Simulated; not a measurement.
**InH3+ (doublet): correlated methods under varied settings at angle H3–In1–H4 = 101.6°**

What do other methods and options give for InH3+ (doublet) at this geometry, and how long do they take?

Method: the settings change from run to run; program: unnamed code, Gaussian basis.

32 further runs of the same task are left out: 16 for a known fault of the program, 2 for a mislabelled method, 11 that didn't finish, 3 set aside as unsound or not needed.

### 1 The geometry

The geometry derives from a PBE0/def2-TZVP stationary point (not a proven minimum). One angle is set to the value named; bond lengths are kept. No spin-orbit coupling is included. Elements past krypton take def2 core potentials.

4 atoms, charge 1, spin multiplicity 2.

Atoms are counted from 1 here; the program's logs count them from 0.

Bond lengths: In1–H3 1.669 Å, In1–H4 1.668 Å. Angles: H3–In1–H4 101.6°.

### 2 CASSCF(3,7)/def2-SVP

File in.yaml:

```yaml
crystal:
  periodic: [false, false, false]
  atoms:
    - {symbol: In, position_ang: [0.000000, -0.002084, 0.000072]}
    - {symbol: H, position_ang: [0.000000, 2.349755, -0.068916]}
    - {symbol: H, position_ang: [0.000000, -1.093413, -1.262039]}
    - {symbol: H, position_ang: [0.000000, -1.018899, 1.322793]}
basis:
  gaussian: {orbitals: def2-SVP}
total_charge: 1
magnetization: {spin_polarized: false, initial_magnetization: 1}
correlation: {active_space: {window: {electrons: 3, orbitals: 7}}}
output: {forces: true}
```

Launch:

```console
$ dft run in.yaml --threads 1 --pin off --events-out ev --progress --plain --max-ram 2393MiB
```

The log of the run:

```text
Functional definition: HF
  name "HF"
  cite "Fock, Z. Phys. 61, 126 (1930) doi:10.1007/BF01340294"
  parent pbe
  exchange = exact_x
  correlation = 0
492 factors; integrals over basis functions are off by at most 6.8e-4 eV
mean field evaluation 1: about -5183.0530 eV, gradient 1.1e1 eV
mean field evaluation 2: about -5183.0725 eV, gradient 1.1e1 eV
mean field evaluation 4: about -5184.1124 eV, gradient 6.0e0 eV
mean field evaluation 8: about -5184.5652 eV, gradient 6.1e-1 eV
mean field evaluation 16: about -5178.3651 eV, gradient 2.4e1 eV
mean field evaluation 32: about -5183.0561 eV, gradient 2.9e-1 eV
mean field -5184.56832021 eV, -190.5293715412 hartree, gradient 1.1e-6 eV, S^2 0.750000; 3 other end points of the search recorded, 0 dependent functions left out
reference -5184.56832021 eV, -190.5293715412 hartree; 12, 11 occupied and 29, 30 virtual orbitals, 492 factors
state -5185.42472664 eV, -190.5608438969 hartree
the calculation of the forces begins
Total energy: -5185.42472664 eV, -190.5608438969 hartree
Atom 0 at     0.000000    -0.002084     0.000072 Å, force    -0.000000    -0.886939     0.317565 eV/Å
Atom 1 at     0.000000     2.349755    -0.068916 Å, force     0.000000    -0.073028    -0.010581 eV/Å
Atom 2 at     0.000000    -1.093413    -1.262039 Å, force     0.000000     0.328740    -1.849406 eV/Å
Atom 3 at     0.000000    -1.018899     1.322793 Å, force    -0.000000     0.631227     1.542422 eV/Å
Dipole moment:    -0.000000     0.697066    -0.042693 e Å
```

It took 3.2 s on 1 thread of Arm Neoverse V2, shared host.

From the report: 147 determinants; active occupations 1.94, 1.00, 0.04, 0.00, 0.00, 0.00, 0.00.

### 3 CISD/def2-SVP

in.yaml: that of step 2 with these lines changed.

```diff
@@ -11,3 +11,4 @@
 magnetization: {spin_polarized: false, initial_magnetization: 1}
-correlation: {active_space: {window: {electrons: 3, orbitals: 7}}}
+correlation: {active_space: {ras: {orbitals: [2, 1, 29], electrons: 5, max_holes: 2, max_particles: 2}, fixed_orbitals: true}}
+accuracy: high
 output: {forces: true}
```

Launched as before.

The log of the run, shortened:

```text
Functional definition: HF
  name "HF"
  cite "Fock, Z. Phys. 61, 126 (1930) doi:10.1007/BF01340294"
  parent pbe
[...]
965 factors; integrals over basis functions are off by at most 2.7e-9 eV
[...]
mean field -5184.56839430 eV, -190.5293742637 hartree, gradient 1.1e-8 eV, S^2 0.750000; 3 other end points of the search recorded, 0 dependent functions left out
reference -5184.56839430 eV, -190.5293742637 hartree; 12, 11 occupied and 29, 30 virtual orbitals, 965 factors
state -5186.41369392 eV, -190.5971877742 hartree
[...]
Total energy: -5186.41369392 eV, -190.5971877742 hartree
Atom 0 at     0.000000    -0.002084     0.000072 Å, force     0.000000    -0.422786     0.011051 eV/Å
Atom 1 at     0.000000     2.349755    -0.068916 Å, force     0.000000    -0.134923     0.003842 eV/Å
Atom 2 at     0.000000    -1.093413    -1.262039 Å, force    -0.000000     0.226586    -1.840401 eV/Å
Atom 3 at     0.000000    -1.018899     1.322793 Å, force    -0.000000     0.331123     1.825507 eV/Å
Dipole moment:    -0.000000     0.650775    -0.018874 e Å
```

Run time: 1.9 s. Hardware: 1 thread of Arm Neoverse V2, shared host.

From the report: 5,694 determinants.

### 4 CCSD(T)/def2-SVP

File in.yaml:

```yaml
crystal:
  periodic: [false, false, false]
  atoms:
    - {symbol: In, position_ang: [0.000000, -0.002084, 0.000072]}
    - {symbol: H, position_ang: [0.000000, 2.349755, -0.068916]}
    - {symbol: H, position_ang: [0.000000, -1.093413, -1.262039]}
    - {symbol: H, position_ang: [0.000000, -1.018899, 1.322793]}
basis:
  gaussian: {orbitals: def2-SVP, point_charges: [{charge: -1.00, position_ang: [4.041, -0.685, 0.377]}]}
total_charge: 1
magnetization: {spin_polarized: true, initial_magnetization: 1}
hamiltonian: {xc: {name: B3LYP}}
correlation: {method: ccsd_t, electrons: all}
```

Launched as before.

The log of the run, shortened:

```text
Functional definition: B3LYP
  name "B3LYP"
  cite "Stephens, Devlin, Chabalowski & Frisch, J. Phys. Chem. 98, 11623 (1994) doi:10.1021/j100096a001"
  cite "Becke, Phys. Rev. A 38, 3098 (1988) doi:10.1103/PhysRevA.38.3098"
  cite "Lee, Yang & Parr, Phys. Rev. B 37, 785 (1988) doi:10.1103/PhysRevB.37.785"
  cite "Vosko, Wilk & Nusair, Can. J. Phys. 58, 1200 (1980) doi:10.1139/p80-159"
[...]
492 factors; integrals over basis functions are off by at most 6.8e-4 eV
[...]
mean field -5215.69283402 eV, -191.6731763267 hartree, gradient 4.1e-6 eV, S^2 0.765315; 4 other end points of the search recorded, 0 dependent functions left out
reference -5187.63982187 eV, -190.6422471453 hartree; 12, 11 occupied and 29, 30 virtual orbitals, 492 factors
second order -2.82625420 eV of doubles, -0.33426795 eV of singles
cycle   1  -3.34381083 eV  change   -1.9e-1 eV  update   6.3e-2
[...]
cycle  14  -3.56085485 eV  change   -2.2e-6 eV  update   2.4e-5
perturbative correction -0.09754292 eV, -0.0035846361 hartree
Total energy: -5191.29821965 eV, -190.7766907837 hartree
```

Wall time 6.5 s (1 thread of Arm Neoverse V2, shared host).

From the report: ⟨S²⟩ of the determinant 0.765 (pure doublet: 0.75); correlation -3.6584 eV; T1 0.024; largest double amplitude 0.08. The orbitals are Kohn-Sham ones, so correlation energy and T1 don't compare with those on Hartree-Fock orbitals.

### 5 NEVPT4(SD)(1,5)/def2-SVP

File in.yaml:

```yaml
crystal:
  periodic: [false, false, false]
  atoms:
    - {symbol: In, position_ang: [0.000000, -0.002084, 0.000072]}
    - {symbol: H, position_ang: [0.000000, 2.349755, -0.068916]}
    - {symbol: H, position_ang: [0.000000, -1.093413, -1.262039]}
    - {symbol: H, position_ang: [0.000000, -1.018899, 1.322793]}
basis:
  gaussian: {orbitals: def2-SVP}
total_charge: 1
magnetization: {spin_polarized: false, initial_magnetization: 1}
correlation: {method: fic_nevpt4_sd, electrons: outside_noble_gas, active_space: {window: {electrons: 1, orbitals: 5}}}
accuracy: high
```

Same command.

The log of the run, shortened:

```text
Functional definition: HF
  name "HF"
  cite "Fock, Z. Phys. 61, 126 (1930) doi:10.1007/BF01340294"
  parent pbe
[...]
965 factors; integrals over basis functions are off by at most 2.7e-9 eV
[...]
mean field -5184.56839430 eV, -190.5293742637 hartree, gradient 1.1e-8 eV, S^2 0.750000; 3 other end points of the search recorded, 0 dependent functions left out
reference -5184.56839430 eV, -190.5293742637 hartree; 12, 11 occupied and 29, 30 virtual orbitals, 965 factors
state -5184.56839430 eV, -190.5293742637 hartree
state -5184.56839430 eV, -190.5293742637 hartree; corrected -5186.38165970 eV, -190.5960105381 hartree
state -5183.23499353 eV, -190.4803726894 hartree
state -5183.23499353 eV, -190.4803726894 hartree; corrected -5185.56191423 eV, -190.5658854478 hartree
state -5184.56839430 eV, -190.5293742637 hartree; corrected -5186.38165970 eV, -190.5960105381 hartree
WARN: 4 active orbitals are nearly empty or full. The corrections depend on them more than the energy does, and are more stable in an active space without them
Total energy: -5186.38165970 eV, -190.5960105381 hartree
```

Run time: 6 s. Hardware: 1 thread of Arm Neoverse V2, shared host.

From the report: 4 determinants; active occupations 1.00, 0.00, 0.00, 0.00, 0.00. The report marks this result as in doubt.

### 6 CCSDT(Q) on ROHF/def2-SVP

in.yaml: that of step 5 with these lines changed.

```diff
@@ -11,3 +11,3 @@
 magnetization: {spin_polarized: false, initial_magnetization: 1}
-correlation: {method: fic_nevpt4_sd, electrons: outside_noble_gas, active_space: {window: {electrons: 1, orbitals: 5}}}
+correlation: {method: ccsdt_q, electrons: outside_noble_gas}
 accuracy: high
```

Same command.

The log of the run, shortened:

```text
Functional definition: HF
  name "HF"
  cite "Fock, Z. Phys. 61, 126 (1930) doi:10.1007/BF01340294"
  parent pbe
[...]
965 factors; integrals over basis functions are off by at most 2.7e-9 eV
[...]
mean field -5184.56839430 eV, -190.5293742637 hartree, gradient 1.1e-8 eV, S^2 0.750000; 5 other end points of the search recorded, 0 dependent functions left out
[...]
determinant -5184.56839430 eV, -190.5293742637 hartree, with singles and doubles -5186.48380180 eV, -190.5997641912 hartree
determinant -5183.23499353 eV, -190.4803726894 hartree, with singles and doubles -5185.87774187 eV, -190.5774918995 hartree
determinant -5183.18503717 eV, -190.4785368269 hartree, with singles and doubles -5186.03261626 eV, -190.5831834282 hartree
determinant -5183.05414843 eV, -190.4737267547 hartree, with singles and doubles -5185.70209747 eV, -190.5710370871 hartree
[...]
determinant -5183.18503717 eV, -190.4785368269 hartree, with singles and doubles -5186.00821066 eV, -190.5822865390 hartree
determinant -5184.56839430 eV, -190.5293742637 hartree, with singles and doubles -5186.46031636 eV, -190.5989011170 hartree
determinant -5183.18503717 eV, -190.4785368269 hartree, with singles and doubles -5186.42154428 eV, -190.5974762695 hartree
9 core orbitals not correlated: weight in the atoms' cores, before any rotation towards them, 0.996 or more for the frozen orbitals, at most 0.003 for the correlated occupied ones
reference -5184.56839430 eV, -190.5293742637 hartree; 3, 2 occupied and 29, 30 virtual orbitals, 965 factors
second order -1.37107166 eV of doubles, -0.00334903 eV of singles
cycle   1  -1.69814384 eV  change   -3.2e-1 eV  update   5.7e-2
[...]
cycle  36  -1.92741163 eV  change  -2.0e-10 eV  update  4.8e-10
perturbative correction -0.00026653 eV, -0.0000097949 hartree
Total energy: -5186.49607246 eV, -190.6002151294 hartree
```

It took 8 s on 1 thread of Arm Neoverse V2, shared host.

From the report: correlation -1.9277 eV; T1 0.024; largest double amplitude 0.08.

### 7 CCSDT(Q)/B/def2-SVP

in.yaml: that of step 6 with these lines changed.

```diff
@@ -10,4 +10,5 @@
 total_charge: 1
-magnetization: {spin_polarized: false, initial_magnetization: 1}
-correlation: {method: ccsdt_q, electrons: outside_noble_gas}
-accuracy: high
+magnetization: {spin_polarized: true, initial_magnetization: 1}
+hamiltonian: {xc: {name: B3LYP}}
+correlation: {method: ccsdt_q_b, electrons: outside_noble_gas}
+scf: {omitted_lower_state_checks: [cluster_reference]}
```

Same command.

The log of the run, shortened:

```text
Functional definition: B3LYP
  name "B3LYP"
  cite "Stephens, Devlin, Chabalowski & Frisch, J. Phys. Chem. 98, 11623 (1994) doi:10.1021/j100096a001"
  cite "Becke, Phys. Rev. A 38, 3098 (1988) doi:10.1103/PhysRevA.38.3098"
  cite "Lee, Yang & Parr, Phys. Rev. B 37, 785 (1988) doi:10.1103/PhysRevB.37.785"
  cite "Vosko, Wilk & Nusair, Can. J. Phys. 58, 1200 (1980) doi:10.1139/p80-159"
[...]
871 factors; integrals over basis functions are off by at most 1.5e-7 eV
[...]
mean field -5212.18359364 eV, -191.5442141212 hartree, gradient 3.5e-7 eV, S^2 0.753736; 4 other end points of the search recorded, 0 dependent functions left out
9 core orbitals not correlated: weight in the atoms' cores, before any rotation towards them, 0.995 or more for the frozen orbitals, at most 0.004 for the correlated occupied ones
reference -5184.10529834 eV, -190.5123558014 hartree; 3, 2 occupied and 29, 30 virtual orbitals, 871 factors
second order -1.50468025 eV of doubles, -0.23871106 eV of singles
cycle   1  -2.05589420 eV  change   -3.2e-1 eV  update   5.5e-2
[...]
cycle  20  -2.25825957 eV  change    1.5e-7 eV  update   3.3e-7
perturbative correction -0.00051960 eV, -0.0000190949 hartree
Total energy: -5186.36407752 eV, -190.5953644049 hartree
Checks for a lower state left out: cluster_reference
```

Wall time 11 s (1 thread of Arm Neoverse V2, shared host).

From the report: ⟨S²⟩ of the determinant 0.754 (pure doublet: 0.75); correlation -2.2588 eV; T1 0.040; largest double amplitude 0.08. The orbitals are Kohn-Sham ones, so correlation energy and T1 don't compare with those on Hartree-Fock orbitals.

### 8 CASCI(3,7)/def2-SVP

in.yaml: that of step 7 with these lines changed.

```diff
@@ -10,5 +10,4 @@
 total_charge: 1
-magnetization: {spin_polarized: true, initial_magnetization: 1}
-hamiltonian: {xc: {name: B3LYP}}
-correlation: {method: ccsdt_q_b, electrons: outside_noble_gas}
-scf: {omitted_lower_state_checks: [cluster_reference]}
+magnetization: {spin_polarized: false, initial_magnetization: 1}
+correlation: {active_space: {window: {electrons: 3, orbitals: 7}, fixed_orbitals: true}}
+output: {forces: true}
```

Launched as before.

The log of the run, shortened:

```text
Functional definition: HF
  name "HF"
  cite "Fock, Z. Phys. 61, 126 (1930) doi:10.1007/BF01340294"
  parent pbe
[...]
492 factors; integrals over basis functions are off by at most 6.8e-4 eV
[...]
mean field -5184.56832021 eV, -190.5293715412 hartree, gradient 1.1e-6 eV, S^2 0.750000; 3 other end points of the search recorded, 0 dependent functions left out
reference -5184.56832021 eV, -190.5293715412 hartree; 12, 11 occupied and 29, 30 virtual orbitals, 492 factors
state -5184.70193770 eV, -190.5342818934 hartree
[...]
Total energy: -5184.70193770 eV, -190.5342818934 hartree
Atom 0 at     0.000000    -0.002084     0.000072 Å, force     0.000000    -1.073013     0.029770 eV/Å
Atom 1 at     0.000000     2.349755    -0.068916 Å, force    -0.000000    -0.021714     0.000604 eV/Å
Atom 2 at     0.000000    -1.093413    -1.262039 Å, force    -0.000000     0.495438    -1.833068 eV/Å
Atom 3 at     0.000000    -1.018899     1.322793 Å, force     0.000000     0.599289     1.802694 eV/Å
Dipole moment:    -0.000000     0.727148    -0.021061 e Å
```

It took 0.6 s on 1 thread of Arm Neoverse V2, shared host.

From the report: 96 determinants; active occupations 1.98, 1.00, 0.01, 0.00, 0.00, 0.00, 0.00.

### 9 CCSD/def2-SVP

in.yaml: that of step 8 with these lines changed.

```diff
@@ -10,4 +10,5 @@
 total_charge: 1
-magnetization: {spin_polarized: false, initial_magnetization: 1}
-correlation: {active_space: {window: {electrons: 3, orbitals: 7}, fixed_orbitals: true}}
+magnetization: {spin_polarized: true, initial_magnetization: 1}
+hamiltonian: {xc: {name: B3LYP}}
+correlation: {method: ccsd, electrons: outside_noble_gas}
 output: {forces: true}
```

The command is unchanged.

The log of the run, shortened:

```text
Functional definition: B3LYP
  name "B3LYP"
  cite "Stephens, Devlin, Chabalowski & Frisch, J. Phys. Chem. 98, 11623 (1994) doi:10.1021/j100096a001"
  cite "Becke, Phys. Rev. A 38, 3098 (1988) doi:10.1103/PhysRevA.38.3098"
  cite "Lee, Yang & Parr, Phys. Rev. B 37, 785 (1988) doi:10.1103/PhysRevB.37.785"
  cite "Vosko, Wilk & Nusair, Can. J. Phys. 58, 1200 (1980) doi:10.1139/p80-159"
[...]
492 factors; integrals over basis functions are off by at most 6.8e-4 eV
[...]
mean field -5212.18358125 eV, -191.5442136660 hartree, gradient 3.2e-7 eV, S^2 0.753736; 4 other end points of the search recorded, 0 dependent functions left out
9 core orbitals not correlated: weight in the atoms' cores, before any rotation towards them, 0.995 or more for the frozen orbitals, at most 0.004 for the correlated occupied ones
reference -5184.10522508 eV, -190.5123531089 hartree; 3, 2 occupied and 29, 30 virtual orbitals, 492 factors
second order -1.50466550 eV of doubles, -0.23870950 eV of singles
cycle   1  -2.05588429 eV  change   -3.2e-1 eV  update   5.3e-2
[...]
cycle  19  -2.21880031 eV  change    2.3e-8 eV  update   6.9e-8
[...]
Total energy: -5186.32402539 eV, -190.5938925164 hartree
Atom 0 at     0.000000    -0.002084     0.000072 Å, force    -0.000000    -0.398202     0.009926 eV/Å
Atom 1 at     0.000000     2.349755    -0.068916 Å, force     0.000000    -0.145213     0.004298 eV/Å
Atom 2 at     0.000000    -1.093413    -1.262039 Å, force    -0.000000     0.219512    -1.836325 eV/Å
Atom 3 at     0.000000    -1.018899     1.322793 Å, force    -0.000000     0.323904     1.822101 eV/Å
Dipole moment:     0.000000     0.640510    -0.018539 e Å
```

Wall time 8.5 s (1 thread of Arm Neoverse V2, shared host).

From the report: ⟨S²⟩ of the determinant 0.754 (pure doublet: 0.75); correlation -2.2188 eV; T1 0.041; largest double amplitude 0.08. The orbitals are Kohn-Sham ones, so correlation energy and T1 don't compare with those on Hartree-Fock orbitals.

### 10 CISD/def2-SVP

File in.yaml:

```yaml
crystal:
  periodic: [false, false, false]
  atoms:
    - {symbol: In, position_ang: [0.000000, -0.002084, 0.000072]}
    - {symbol: H, position_ang: [0.000000, 2.349755, -0.068916]}
    - {symbol: H, position_ang: [0.000000, -1.093413, -1.262039]}
    - {symbol: H, position_ang: [0.000000, -1.018899, 1.322793]}
basis:
  gaussian: {orbitals: def2-SVP, point_charges: [{charge: 0.50, position_ang: [2.835, -0.960, 0.888]}]}
total_charge: 1
magnetization: {spin_polarized: false, initial_magnetization: 1}
correlation: {active_space: {ras: {orbitals: [11, 1, 29], electrons: 23, max_holes: 2, max_particles: 2}, fixed_orbitals: true}}
accuracy: high
output: {forces: true}
```

The command is unchanged.

The log of the run, shortened:

```text
Functional definition: HF
  name "HF"
  cite "Fock, Z. Phys. 61, 126 (1930) doi:10.1007/BF01340294"
  parent pbe
[...]
965 factors; integrals over basis functions are off by at most 2.7e-9 eV
[...]
mean field -5182.41077715 eV, -190.4500832961 hartree, gradient 7.9e-8 eV, S^2 0.750000; 2 other end points of the search recorded, 0 dependent functions left out
reference -5182.41077715 eV, -190.4500832961 hartree; 12, 11 occupied and 29, 30 virtual orbitals, 965 factors
state -5185.38315362 eV, -190.5593161167 hartree
[...]
Total energy: -5185.38315362 eV, -190.5593161167 hartree
Atom 0 at     0.000000    -0.002084     0.000072 Å, force    -0.825173    -0.391363    -0.281502 eV/Å
Atom 1 at     0.000000     2.349755    -0.068916 Å, force    -0.013999    -0.221471    -0.001297 eV/Å
Atom 2 at     0.000000    -1.093413    -1.262039 Å, force     0.072046     0.431535    -1.591280 eV/Å
Atom 3 at     0.000000    -1.018899     1.322793 Å, force     0.238274     0.484800     1.629004 eV/Å
Dipole moment:    -0.136958     0.704312    -0.060055 e Å
```

It took 48 s on 1 thread of Arm Neoverse V2, shared host; peak memory 0.26 GiB.

From the report: 261,621 determinants.

### 11 The runs in one table

Where basis and cores are those of an earlier FCI/def2-SVP run (-5186.4954 eV), and the state is the same kind, the miss against it is given. † marks a result that the program doubts.

```
                                                      level         correlated  functions  energy (eV)  from FCI (meV)   time
                                       CASSCF(3,7)/def2-SVP                            41   -5185.4247          1070.6  3.2 s
                                              CISD/def2-SVP  outside noble gas         41   -5186.4137            81.7  1.9 s
CCSD(T)/def2-SVP (beside a point charge, on B3LYP orbitals)                all         41   -5191.2982                  6.5 s
                                 NEVPT4(SD)(1,5)/def2-SVP †  outside noble gas         41   -5186.3817           113.7    6 s
                                  CCSDT(Q) on ROHF/def2-SVP  outside noble gas         41   -5186.4961            -0.7    8 s
                    CCSDT(Q)/B/def2-SVP (on B3LYP orbitals)  outside noble gas         41   -5186.3641           131.3   11 s
                                        CASCI(3,7)/def2-SVP                            41   -5184.7019          1793.4  0.6 s
                          CCSD/def2-SVP (on B3LYP orbitals)  outside noble gas         41   -5186.3240           171.4  8.5 s
                      CISD/def2-SVP (beside a point charge)                all         41   -5185.3832                   48 s
```

### 12 Outcome

```
quantity                                        value
    runs                                            9
quickest                   CASCI(3,7)/def2-SVP, 0.6 s
 slowest  CISD/def2-SVP (beside a point charge), 48 s
```

**Reading.** Total energies in different bases, with other cores or another treatment of relativity can't be set against each other. CISD/def2-SVP (beside a point charge) took 79 times as long as CASCI(3,7)/def2-SVP; the jobs differ in more than the method. Among the correlated runs with a miss given, it spans -1 to +171 meV. Hartree-Fock, CASSCF and CASCI lack dynamic correlation by design. Cores frozen from Kohn-Sham orbitals shift the total energy.
